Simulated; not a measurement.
# C₈H₈O: single points with varied inputs, part 2 of 2

Gaussian basis; the settings change from run to run.

### Step 9. HSE06/def2-mTZVPP

Options: a grid of angular degree 23.

in.yaml

```yaml
crystal:
  periodic: [false, false, false]
  atoms:
    - {symbol: C, position_ang: [1.634588, 0.656786, -1.487347]}
    - {symbol: C, position_ang: [2.244718, -0.344363, -0.743740]}
    - {symbol: C, position_ang: [1.560262, -1.016232, 0.263212]}
    - {symbol: C, position_ang: [0.248945, -0.647720, 0.493269]}
    - {symbol: C, position_ang: [-0.380763, 0.347152, -0.243326]}
    - {symbol: C, position_ang: [0.309218, 1.005185, -1.240776]}
    - {symbol: C, position_ang: [-1.802369, 0.434517, 0.229999]}
    - {symbol: C, position_ang: [-1.737120, -0.399276, 1.515226]}
    - {symbol: O, position_ang: [-0.554973, -1.210674, 1.427254]}
    - {symbol: H, position_ang: [2.191939, 1.168121, -2.262887]}
    - {symbol: H, position_ang: [3.277040, -0.606626, -0.945774]}
    - {symbol: H, position_ang: [2.029843, -1.795139, 0.850796]}
    - {symbol: H, position_ang: [-0.171101, 1.781871, -1.826253]}
    - {symbol: H, position_ang: [-2.485034, -0.004976, -0.504808]}
    - {symbol: H, position_ang: [-2.136922, 1.455201, 0.423290]}
    - {symbol: H, position_ang: [-2.587981, -1.065629, 1.654135]}
    - {symbol: H, position_ang: [-1.640310, 0.241781, 2.397750]}
basis:
  gaussian: {orbitals: def2-mTZVPP, final_grid: {core_spheres: 8, valence_spheres: 7, degree: 23}}
hamiltonian: {xc: {name: HSE06}}
```

On the command line:

```sh
$ dft run in.yaml --threads 2 --pin off --events-out ev --progress --plain --max-ram 32768MiB --backend cpu
```

Log (excerpt; [...] marks lines left out):

```text
Functional definition: HSE06
  name "HSE06"
  cite "Heyd, Scuseria & Ernzerhof, J. Chem. Phys. 118, 8207 (2003) doi:10.1063/1.1564060"
  cite "Krukau, Vydrov, Izmaylov & Scuseria, J. Chem. Phys. 125, 224106 (2006) doi:10.1063/1.2404663"
  cite "Heyd & Scuseria, J. Chem. Phys. 120, 7274 (2004) doi:10.1063/1.1668634"
  cite "Ernzerhof & Perdew, J. Chem. Phys. 109, 3313 (1998) doi:10.1063/1.476928"
  cite "Perdew, Burke & Ernzerhof, Phys. Rev. Lett. 77, 3865 (1996) doi:10.1103/PhysRevLett.77.3865"
  parent pbe
[...]
  # The whole range is PBE's own exchange, as in plane waves. The composition of these papers is wPBEh.
[...]
2087 factors; their error is unknown
135 factors; integrals over basis functions are off by at most 2.3e-7 eV
[...]
mean field -10463.74151281 eV, -384.5354080171 hartree, gradient 5.0e-5 eV, S^2 0.000000; 0 other end points of the search recorded, 0 dependent functions left out
reference -10463.74155521 eV, -384.5354095751 hartree; 32, 32 occupied and 184, 184 virtual orbitals, 2087 factors
Total energy: -10463.74155521 eV, -384.5354095751 hartree
```

Wall time 4.2 s (2 threads of AMD EPYC 7R13, shared host).

### Step 10. RPBE/aug-cc-pVDZ

Set apart from the defaults: density fitting with def2-universal-jkfit, D3(BJ) with three-body dispersion, relativity set to scalar.

in.yaml: that of step 9 with these lines changed.

```diff
@@ -21,3 +21,4 @@
 basis:
-  gaussian: {orbitals: def2-mTZVPP, final_grid: {core_spheres: 8, valence_spheres: 7, degree: 23}}
-hamiltonian: {xc: {name: HSE06}}
+  gaussian: {orbitals: aug-cc-pVDZ, fitting: {mean_field: def2-universal-jkfit}}
+hamiltonian: {xc: {name: RPBE}, dispersion: d3bjatm, pseudopotentials: {relativity: scalar}}
+output: {forces: true}
```

On the command line:

```sh
$ dft run in.yaml --threads 2 --pin off --events-out ev --progress --plain --max-ram 32768MiB --backend cuda --devices 0, --max-vram 18GiB
```

Log (excerpt; [...] marks lines left out):

```text
Functional definition: RPBE
  name "RPBE"
  cite "Hammer, Hansen & Nørskov, Phys. Rev. B 59, 7413 (1999) doi:10.1103/PhysRevB.59.7413"
  cite "Perdew, Burke & Ernzerhof, Phys. Rev. Lett. 77, 3865 (1996) doi:10.1103/PhysRevLett.77.3865"
[...]
821 factors; integrals over basis functions are off by at most 2.2e-1 eV
[...]
mean field -10479.53191962 eV, -385.1156947642 hartree, gradient 2.8e-5 eV, S^2 0.000000; 0 other end points of the search recorded, 0 dependent functions left out
[...]
reference -10479.53203584 eV, -385.1156990353 hartree; 32, 32 occupied and 247, 247 virtual orbitals, 821 factors
Total energy: -10481.87513735 eV, -385.2018064275 hartree
Relativity: scalar
Atom 0 at     1.634588     0.656786    -1.487347 Å, force     0.244472     0.227669    -0.351279 eV/Å
Atom 1 at     2.244718    -0.344363    -0.743740 Å, force     0.450890    -0.115813    -0.095882 eV/Å
[...]
Atom 7 at    -1.737120    -0.399276     1.515226 Å, force    -0.556394     0.276952     0.086441 eV/Å
Atom 8 at    -0.554973    -1.210674     1.427254 Å, force     0.134783    -1.008859     0.724494 eV/Å
Atom 9 at     2.191939     1.168121    -2.262887 Å, force     0.249639     0.229841    -0.345852 eV/Å
Atom 10 at     3.277040    -0.606626    -0.945774 Å, force     0.460566    -0.118713    -0.087499 eV/Å
Atom 11 at     2.029843    -1.795139     0.850796 Å, force     0.217974    -0.337875     0.248871 eV/Å
Atom 12 at    -0.171101     1.781871    -1.826253 Å, force    -0.211500     0.336436    -0.253044 eV/Å
Atom 13 at    -2.485034    -0.004976    -0.504808 Å, force    -0.254207    -0.173565    -0.290507 eV/Å
Atom 14 at    -2.136922     1.455201     0.423290 Å, force    -0.112243     0.396027     0.056750 eV/Å
Atom 15 at    -2.587981    -1.065629     1.654135 Å, force    -0.336512    -0.285408     0.051605 eV/Å
Atom 16 at    -1.640310     0.241781     2.397750 Å, force     0.054340     0.268062     0.362292 eV/Å
Dipole moment:    -0.273563     0.178527    -0.012620 e Å
```

It took 6 s on 1 × H100 (card shared with other runs) with 2 threads of AMD EPYC 7R13, shared host.

Largest force 1.249 eV/Å, dipole 1.57 D.

### Step 11. The runs in one table

| level | charge | multiplicity | geometry | functions | energy (eV) | time |
| --- | --- | --- | --- | --- | --- | --- |
| BLYP/cc-pVDZ | -1 | 2 | relaxed | 166 | -10467.207 | 29 s |
| wPBEh/def2-TZVPD | 0 | 1 | relaxed | 408 | -10465.787 | 6.5 s |
| B2GP-PLYP/6-31G* | 0 | 3 | relaxed | 151 | -10454.452 | 32 s |
| r2SCAN/def2-TZVPD | 0 | 1 | relaxed | 408 | -10471.178 | 16 s |
| BHLYP/def2-SVPD | 0 | 1 | relaxed | 247 | -10460.431 | 13 s |
| r2SCAN50/aug-pcseg-2 | 0 | 3 | relaxed, point charge | 598 | -10469.629 | 49 s |
| BLYP/ANO-RCC-VTZP | 0 | 1 | shaken | 382 | -10474.286 | 100 s |
| HSE06/def2-mTZVPP | 0 | 1 | relaxed | 216 | -10463.742 | 4.2 s |
| RPBE/aug-cc-pVDZ | 0 | 1 | relaxed | 279 | -10481.875 | 6 s |

### Step 12. What came out

What follows sums up all 2 parts.

| quantity | value |
| --- | --- |
| runs | 9 |
| quickest | HSE06/def2-mTZVPP, 4.2 s |
| slowest | BLYP/ANO-RCC-VTZP, 100 s |
| spread of total energies, same state and geometry | 21.4 eV |
| dipole, same state and geometry | 1.57 to 1.67 D |

What this shows: Run time spans a factor of 24, from HSE06/def2-mTZVPP to BLYP/ANO-RCC-VTZP. The jobs differ in tasks and options as well as level. The totals spread over 21 eV; they can't be compared across methods or bases. At the PBE0-D4/def2-TZVP geometry and in the same state, the sound runs without point charges leave forces up to 1.25 eV/Å (RPBE/aug-cc-pVDZ), against 12.9 eV/Å where the atoms were moved. At that geometry and state the dipole changes by 6 % between the lowest and highest value.
